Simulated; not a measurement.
# Zn on a C(110) slab cut from the Fmmm phase: a line through a two-coordinate scan

One line of a two-coordinate grid on Zn on a C(110) slab cut from the Fmmm phase (20 atoms of substrate and one adsorbate in a 2 × 1 cell): height of Zn21 above the plane of C19 is varied, at position of Zn21 along the first surface vector, from above C19 = 2.04 Å.

Computed with an electronic-structure code (DFT LDA, scalar-relativistic, plane waves, PAW, unless a step's input says otherwise).

9 further runs of the same task are left out: 9 set aside as unsound or not needed. Runs told in other sessions of the task aren't counted.

## Step 1: The starting structure

Symmetry: P1, No. 1, triclinic system. The conventional cell has a = 4.889 Å, b = 6.732 Å, c = 21.884 Å, α = 90.00°, β = 90.00°, γ = 90.00°. C (site symmetry 1) is surrounded by 2 C at 1.41 Å. Around C (site symmetry 1) lie 3 C at 1.41 Å. C (site symmetry 1) has 3 C at 1.41 to 1.56 Å in its first shell of neighbours. Only part of the 21 independent sites is listed.

As a file:

```cif
data_structure
_symmetry_space_group_name_H-M 'P 1'
_symmetry_Int_Tables_number 1
_cell_length_a 4.8886
_cell_length_b 6.7320
_cell_length_c 21.8840
_cell_angle_alpha 90.000
_cell_angle_beta 90.000
_cell_angle_gamma 90.000
_cell_volume 720.21
loop_
_atom_site_label
_atom_site_type_symbol
_atom_site_fract_x
_atom_site_fract_y
_atom_site_fract_z
_atom_site_occupancy
C1 C 0.31226 0.25002 0.18278 1
C2 C 0.81226 0.25002 0.18278 1
C3 C 0.06225 0.25002 0.21504 1
C4 C 0.56225 0.25002 0.21504 1
C5 C 0.18716 0.74998 0.23116 1
C6 C 0.68716 0.74998 0.23116 1
C7 C 0.43715 0.74998 0.26342 1
C8 C 0.93715 0.74998 0.26342 1
C9 C 0.06206 0.25002 0.27954 1
C10 C 0.56206 0.25002 0.27954 1
C11 C 0.31209 0.25023 0.31091 1
C12 C 0.81209 0.25023 0.31091 1
C13 C 0.43660 0.74939 0.33486 1
C14 C 0.93660 0.74939 0.33486 1
C15 C 0.18584 0.74893 0.36031 1
C16 C 0.68584 0.74893 0.36031 1
C17 C 0.31230 0.25119 0.37821 1
C18 C 0.81230 0.25119 0.37821 1
C19 C 0.06241 0.25182 0.40596 1
C20 C 0.56241 0.25182 0.40596 1
Zn1 Zn 0.47908 0.25182 0.47222 1
```

This is the geometry of the first run shown, built on a cell relaxed beforehand with the same method.

## Step 2: Plan of the line

Atoms count from 1 in the order of the input.

Zn is moved along a line over the surface and along the normal, above a rigid substrate.

- position of Zn21 along the first surface vector, from above C19: 6 values from 0.00 to 2.04 Å, periodic
- height of Zn21 above the plane of C19: 7 values from 1.11 to 3.73 Å

Nothing else is relaxed. Points are written as (first, second).

## Step 3: The run at (2.04 Å, 1.45 Å)

A dipole layer in the vacuum cancels the field that periodic copies would set up if the slab's two faces differ.

The input, input.yaml:

```yaml
crystal:
  lattice:
    - [4.8886233871, 0.0, 0.0]
    - [0.0, 6.7320042669, 0.0]
    - [0.0, 0.0, 21.8839971109]
  atoms:
    - { symbol: C, position: [0.3122616933, 0.2500214336, 0.1827819653] }
    - { symbol: C, position: [0.8122616933, 0.2500214336, 0.1827819653] }
    - { symbol: C, position: [0.0622458232, 0.2500214336, 0.2150401427] }
    - { symbol: C, position: [0.5622458232, 0.2500214336, 0.2150401427] }
    - { symbol: C, position: [0.1871631966, 0.7499785664, 0.2311595931] }
    - { symbol: C, position: [0.6871631966, 0.7499785664, 0.2311595931] }
    - { symbol: C, position: [0.4371473264, 0.7499785664, 0.2634177704] }
    - { symbol: C, position: [0.9371473264, 0.7499785664, 0.2634177704] }
    - { symbol: C, position: [0.0620646998, 0.2500214336, 0.2795372209] }
    - { symbol: C, position: [0.5620646998, 0.2500214336, 0.2795372209] }
    - { symbol: C, position: [0.3120866039, 0.2502324405, 0.3109148215] }
    - { symbol: C, position: [0.8120866039, 0.2502324405, 0.3109148215] }
    - { symbol: C, position: [0.4365978075, 0.7493867682, 0.3348647304] }
    - { symbol: C, position: [0.9365978075, 0.7493867682, 0.3348647304] }
    - { symbol: C, position: [0.185841316, 0.7489256033, 0.3603142387] }
    - { symbol: C, position: [0.685841316, 0.7489256033, 0.3603142387] }
    - { symbol: C, position: [0.3122991399, 0.2511940329, 0.3782092305] }
    - { symbol: C, position: [0.8122991399, 0.2511940329, 0.3782092305] }
    - { symbol: C, position: [0.0624121594, 0.2518203843, 0.4059586129] }
    - { symbol: C, position: [0.5624121594, 0.2518203843, 0.4059586129] }
    - { symbol: Zn, position: [0.479078826, 0.2518203843, 0.4722170753] }
basis:
  ecutwfc: 420
kpoints:
  mp_grid: { grid: [6, 4, 1] }
hamiltonian:
  xc: lda
  pseudopotentials: { kind: paw, paw: { folder: soft_1 } }
scf:
  occupations: { method: gaussian, width: 0.1 }
output:
  forces: true
  eigenvalues: true
efield:
  axis: 3
  dipole_correction: true
  ramp_width: 0.04
```

Run with:

```
$ dft run input.yaml --threads 1 --pin off --max-ram 3072MiB --backend cpu --events-out ev --progress --plain --runs-dir out
```

The program printed, cut to the lines that bear on the results:

```text
Warning: <dir> the record states the generating functional pbe (its physics header spells it `PBE`), which answers neither for hamiltonian.xc's functional nor for the lda family's — results may be inconsistent (PPs are generated against a specific XC)
[...]
Warning: RAYON_NUM_THREADS=1 ignored (pool sized by the plan → 1); use --threads N
[...]
Pseudopotentials: kind: paw
Pseudopotential: C, paw, valence charge 4, recommended cutoff 420 eV (normal), <dir>
Pseudopotential: Zn, paw, valence charge 12, recommended cutoff 420 eV (normal), <dir>
Functional definition: SPW92
[...]
Crystal: 21 atoms, lattice volume = 720.207 Å³
Basis set: ecut = 420 eV, 14039 PW (Γ)
Bands: 67, of which v1, the nominal top of the filled ones, is band 46 counted from 1 (45 counted from 0)
Symmetry: 1 space group operations
Space group: P1 (ITA 1), of the structure as read, at distance tolerance 9.0e-5 Å
k-points: 14 of 24 (time reversal used)
[...]
SCF iter   1: F=—  HF=-8094.020605 eV  |F-HF|=—  |Δ(HF+E_count)|=         —  Δρ=7.24e-2  dr2=4.87e1  ethr=3.10e-3  p=0.000 e·Å  D=2.94e-7 V/Å  ΔV_dip=-0.00 eV  dr2_dipole=4.89e0  V_vac-E_F(+/−)=8.78/8.78 eV  ⟨swp⟩=9.4  Hψ=5775  notcnv=0  defer=88
[...]
SCF iter  18: F=-8078.172227 eV  HF=-8078.172227 eV  |F-HF|=1.97e-8  |Δ(HF+E_count)|=   8.00e-8  Δρ=2.19e-6  dr2=8.43e-8  ethr=1.09e-10  p=0.476 e·Å  D=1.20e-1 V/Å  ΔV_dip=-2.62 eV  dr2_dipole=2.95e-9  V_vac-E_F(+/−)=4.19/6.81 eV  ⟨swp⟩=27.1  Hψ=8019  notcnv=0
[...]
SCF converged after 18 iterations
Free energy (F): -8078.172227 eV
[...]
E sigma→0 (E₀):  -8078.121305 eV
Entropy (-TS):   -0.101845 eV (-4.850 meV/atom)
Fermi energy:    -2.326967 eV
Dipole field:    D = 0.119497 V/Å  (p = 0.475612 e·Å, saw-weighted, corrected)
Work function:   Φ+ = 4.1917 eV   Φ− = 6.8068 eV
Levels:          The Fermi level and band energies are counted from a zero that moves with the ramp; work functions are not
[...]
--- Forces (eV/Å), atoms counted from 1 ---
  atom   1  C     -0.16559745    -0.00016189     2.37562100
  atom   2  C      0.07913659     0.00083479     2.34691633
  atom   3  C      0.03955294    -0.00759299    -3.42033727
  atom   4  C      0.04893660    -0.00749839    -3.74992488
  atom   5  C      0.16222121     0.00401183     3.49888171
  atom   6  C      0.15814740     0.00355395     3.50050382
  atom   7  C     -0.19530421    -0.00447487    -3.44194623
  atom   8  C     -0.19177053    -0.00435943    -3.41334279
[...]
--- Band table (eV; the first three rows and the last of 14) ---
[...]
```

Wall time 1.8 min (1 thread of Arm Neoverse V2, shared host); peak memory 0.87 GiB.

From the log: work function 4.19 eV (top face), 6.81 eV (bottom face); dipole along +c 0.476 e·Å per cell.

## Step 4: Point (2.04 Å, 2.13 Å)

input.yaml, as its differences from that of step 3:

```diff
@@ -26,3 +26,3 @@
     - { symbol: C, position: [0.5624121594, 0.2518203843, 0.4059586129] }
-    - { symbol: Zn, position: [0.479078826, 0.2518203843, 0.4722170753] }
+    - { symbol: Zn, position: [0.479078826, 0.2518203843, 0.5032900094] }
 basis:
```

Run with:

```
$ dft run input.yaml --threads 1 --pin off --max-ram 3072MiB --backend cpu --events-out ev --progress --plain --runs-dir out
```

The program printed, cut to the lines that bear on the results:

```text
Warning: <dir> the record states the generating functional pbe (its physics header spells it `PBE`), which answers neither for hamiltonian.xc's functional nor for the lda family's — results may be inconsistent (PPs are generated against a specific XC)
[...]
Warning: RAYON_NUM_THREADS=1 ignored (pool sized by the plan → 1); use --threads N
[...]
[... 4 set-up lines as earlier in the session ...]
[...]
Crystal: 21 atoms, lattice volume = 720.207 Å³
Basis set: ecut = 420 eV, 14039 PW (Γ)
Bands: 67, of which v1, the nominal top of the filled ones, is band 46 counted from 1 (45 counted from 0)
[... 2 set-up lines as earlier in the session ...]
k-points: 14 of 24 (time reversal used)
[...]
SCF converged after 18 iterations
Free energy (F): -8079.915274 eV
[...]
E sigma→0 (E₀):  -8079.860034 eV
Entropy (-TS):   -0.110481 eV (-5.261 meV/atom)
Fermi energy:    -2.366057 eV
Dipole field:    D = 0.119851 V/Å  (p = 0.477022 e·Å, saw-weighted, corrected)
Work function:   Φ+ = 4.2983 eV   Φ− = 6.9212 eV
Levels:          The Fermi level and band energies are counted from a zero that moves with the ramp; work functions are not
[...]
--- Forces (eV/Å), atoms counted from 1 ---
  atom   1  C     -0.12260684     0.00062840     2.11363129
  atom   2  C      0.01177697     0.00126164     2.07825254
  atom   3  C      0.03706083    -0.00780514    -3.29685631
  atom   4  C      0.06673188    -0.00783115    -3.50827402
  atom   5  C      0.15894013     0.00299957     3.52141199
  atom   6  C      0.15640332     0.00301230     3.52670463
  atom   7  C     -0.18358602    -0.00332138    -3.48426390
  atom   8  C     -0.18619659    -0.00320805    -3.47094483
[...]
--- Band table (eV; the first three rows and the last of 14) ---
[...]
```

Run time: 1.7 min. Hardware: 1 thread of Arm Neoverse V2, shared host; peak memory 0.87 GiB.

Read from this run: work function 4.30 eV (top face), 6.92 eV (bottom face); dipole along +c 0.477 e·Å per cell.

## Step 5: The run at (2.04 Å, 2.53 Å)

input.yaml, as its differences from that of step 4:

```diff
@@ -26,3 +26,3 @@
     - { symbol: C, position: [0.5624121594, 0.2518203843, 0.4059586129] }
-    - { symbol: Zn, position: [0.479078826, 0.2518203843, 0.5032900094] }
+    - { symbol: Zn, position: [0.479078826, 0.2518203843, 0.5215682059] }
 basis:
```

Run with:

```
$ dft run input.yaml --threads 1 --pin off --max-ram 3072MiB --backend cpu --events-out ev --progress --plain --runs-dir out
```

The program printed, cut to the lines that bear on the results:

```text
Warning: <dir> the record states the generating functional pbe (its physics header spells it `PBE`), which answers neither for hamiltonian.xc's functional nor for the lda family's — results may be inconsistent (PPs are generated against a specific XC)
[...]
Warning: RAYON_NUM_THREADS=1 ignored (pool sized by the plan → 1); use --threads N
[...]
[... 4 set-up lines as earlier in the session ...]
[...]
Crystal: 21 atoms, lattice volume = 720.207 Å³
Basis set: ecut = 420 eV, 14039 PW (Γ)
Bands: 67, of which v1, the nominal top of the filled ones, is band 46 counted from 1 (45 counted from 0)
[... 2 set-up lines as earlier in the session ...]
k-points: 14 of 24 (time reversal used)
[...]
SCF converged after 17 iterations
Free energy (F): -8079.097451 eV
[...]
E sigma→0 (E₀):  -8079.045494 eV
Entropy (-TS):   -0.103912 eV (-4.948 meV/atom)
Fermi energy:    -2.452660 eV
Dipole field:    D = 0.110665 V/Å  (p = 0.440459 e·Å, saw-weighted, corrected)
Work function:   Φ+ = 4.5273 eV   Φ− = 6.9491 eV
Levels:          The Fermi level and band energies are counted from a zero that moves with the ramp; work functions are not
[...]
--- Forces (eV/Å), atoms counted from 1 ---
  atom   1  C     -0.10722612     0.00098500     2.04911891
  atom   2  C     -0.00956776     0.00128216     2.00534190
  atom   3  C      0.04022267    -0.00775653    -3.31286654
  atom   4  C      0.06638905    -0.00789132    -3.48493518
  atom   5  C      0.14949991     0.00291618     3.52626847
  atom   6  C      0.14744126     0.00296491     3.53028837
  atom   7  C     -0.16817345    -0.00282212    -3.49868173
  atom   8  C     -0.17419258    -0.00271231    -3.48778049
[...]
--- Band table (eV; the first three rows and the last of 14) ---
[...]
```

It took 99 s on 1 thread of Arm Neoverse V2, shared host; peak memory 0.87 GiB.

Read from this run: work function 4.53 eV (top face), 6.95 eV (bottom face); dipole along +c 0.440 e·Å per cell.

## Step 6: Point (2.04 Å, 3.03 Å)

input.yaml, as its differences from that of step 5:

```diff
@@ -26,3 +26,3 @@
     - { symbol: C, position: [0.5624121594, 0.2518203843, 0.4059586129] }
-    - { symbol: Zn, position: [0.479078826, 0.2518203843, 0.5215682059] }
+    - { symbol: Zn, position: [0.479078826, 0.2518203843, 0.5444159516] }
 basis:
```

Run with:

```
$ dft run input.yaml --threads 1 --pin off --max-ram 3072MiB --backend cpu --events-out ev --progress --plain --runs-dir out
```

The program printed, cut to the lines that bear on the results:

```text
Warning: <dir> the record states the generating functional pbe (its physics header spells it `PBE`), which answers neither for hamiltonian.xc's functional nor for the lda family's — results may be inconsistent (PPs are generated against a specific XC)
[...]
Warning: RAYON_NUM_THREADS=1 ignored (pool sized by the plan → 1); use --threads N
[...]
[... 4 set-up lines as earlier in the session ...]
[...]
Crystal: 21 atoms, lattice volume = 720.207 Å³
Basis set: ecut = 420 eV, 14039 PW (Γ)
Bands: 67, of which v1, the nominal top of the filled ones, is band 46 counted from 1 (45 counted from 0)
[... 2 set-up lines as earlier in the session ...]
k-points: 14 of 24 (time reversal used)
[...]
SCF converged after 17 iterations
Free energy (F): -8078.360689 eV
[...]
E sigma→0 (E₀):  -8078.310927 eV
Entropy (-TS):   -0.099524 eV (-4.739 meV/atom)
Fermi energy:    -2.558433 eV
Dipole field:    D = 0.097870 V/Å  (p = 0.389533 e·Å, saw-weighted, corrected)
Work function:   Φ+ = 4.8180 eV   Φ− = 6.9598 eV
Levels:          The Fermi level and band energies are counted from a zero that moves with the ramp; work functions are not
[...]
--- Forces (eV/Å), atoms counted from 1 ---
  atom   1  C     -0.07223367     0.00117015     2.02781705
  atom   2  C     -0.04697566     0.00117992     1.99538152
  atom   3  C      0.05095734    -0.00760342    -3.38722993
  atom   4  C      0.05817401    -0.00777496    -3.46715646
  atom   5  C      0.14480187     0.00297842     3.52443582
  atom   6  C      0.14448268     0.00300889     3.52714993
  atom   7  C     -0.16280465    -0.00261164    -3.50071005
  atom   8  C     -0.16832113    -0.00253025    -3.49036519
[...]
--- Band table (eV; the first three rows and the last of 14) ---
[...]
```

Run time: 1.9 min. Hardware: 1 thread of Arm Neoverse V2, shared host; peak memory 0.87 GiB.

From the log: work function 4.82 eV (top face), 6.96 eV (bottom face); dipole along +c 0.390 e·Å per cell.

## Step 7: The run at (2.04 Å, 3.73 Å)

input.yaml, as its differences from that of step 6:

```diff
@@ -26,3 +26,3 @@
     - { symbol: C, position: [0.5624121594, 0.2518203843, 0.4059586129] }
-    - { symbol: Zn, position: [0.479078826, 0.2518203843, 0.5444159516] }
+    - { symbol: Zn, position: [0.479078826, 0.2518203843, 0.5764027955] }
 basis:
```

Run with:

```
$ dft run input.yaml --threads 1 --pin off --max-ram 3072MiB --backend cpu --events-out ev --progress --plain --runs-dir out
```

The program printed, cut to the lines that bear on the results:

```text
Warning: <dir> the record states the generating functional pbe (its physics header spells it `PBE`), which answers neither for hamiltonian.xc's functional nor for the lda family's — results may be inconsistent (PPs are generated against a specific XC)
[...]
Warning: RAYON_NUM_THREADS=1 ignored (pool sized by the plan → 1); use --threads N
[...]
[... 4 set-up lines as earlier in the session ...]
[...]
Crystal: 21 atoms, lattice volume = 720.207 Å³
Basis set: ecut = 420 eV, 14039 PW (Γ)
Bands: 67, of which v1, the nominal top of the filled ones, is band 46 counted from 1 (45 counted from 0)
[... 2 set-up lines as earlier in the session ...]
k-points: 14 of 24 (time reversal used)
[...]
SCF converged after 19 iterations
Free energy (F): -8077.900285 eV
[...]
E sigma→0 (E₀):  -8077.851427 eV
Entropy (-TS):   -0.097717 eV (-4.653 meV/atom)
Fermi energy:    -2.719884 eV
Dipole field:    D = 0.076993 V/Å  (p = 0.306440 e·Å, saw-weighted, corrected)
Work function:   Φ+ = 5.2745 eV   Φ− = 6.9594 eV
Levels:          The Fermi level and band energies are counted from a zero that moves with the ramp; work functions are not
[...]
--- Forces (eV/Å), atoms counted from 1 ---
  atom   1  C     -0.06046028     0.00115707     2.03149825
  atom   2  C     -0.05905572     0.00112748     2.01963066
  atom   3  C      0.05607251    -0.00746430    -3.46147376
  atom   4  C      0.05482619    -0.00755059    -3.48565588
  atom   5  C      0.14504211     0.00299647     3.52001000
  atom   6  C      0.14505923     0.00300768     3.52105946
  atom   7  C     -0.16452381    -0.00251451    -3.49558805
  atom   8  C     -0.16681931    -0.00248392    -3.49098784
[...]
--- Band table (eV; the first three rows and the last of 14) ---
[...]
```

Run time: 2.9 min. Hardware: 1 thread of Arm Neoverse V2, shared host; peak memory 0.87 GiB.

From the log: work function 5.27 eV (top face), 6.96 eV (bottom face); dipole along +c 0.306 e·Å per cell.

## Step 8: Results

```
height of Zn21 above the plane of C19 (Å)  step  energy (eV)  slope (eV per Å)  work function of the top face (eV)  dipole moment (e·Å)
                                     1.45     3         2.06             −14.2                                4.19                0.476
                                     1.79     –         0.00              −0.9                                4.14                0.498
                                     2.13     4         0.31               1.9                                4.30                0.477
                                     2.53     5         1.13               1.9                                4.53                0.441
                                     3.03     6         1.87               1.1                                4.82                0.390
                                     3.73     7         2.33               0.4                                5.27                0.306
```

Energies count from the lowest point of the line. Rows without a step come from runs not printed here or follow by symmetry. Slopes come from the forces (and the stress, where the cell changes), not from differences of energies.

Of the points computed the energy is lowest at 1.79 Å. The highest point computed, at 3.73 Å, lies 2.33 eV above the lowest. This is one cut through a surface in two coordinates; the map's lowest point lies off it. The host is rigid and the atom is kept to this plane, so wells and barriers of the map are not those of diffusion. The runs have no spin polarisation; an open-shell atom or a torn bond's fragment regains its moment more than about 2.3 Å from its partners, so points where that holds lie too high, by up to some tenths of an eV; an intact closed-shell molecule is not affected. Where forces pass 15 eV/Å atoms stand far too close, the PAW spheres overlap strongly and those numbers are rough.
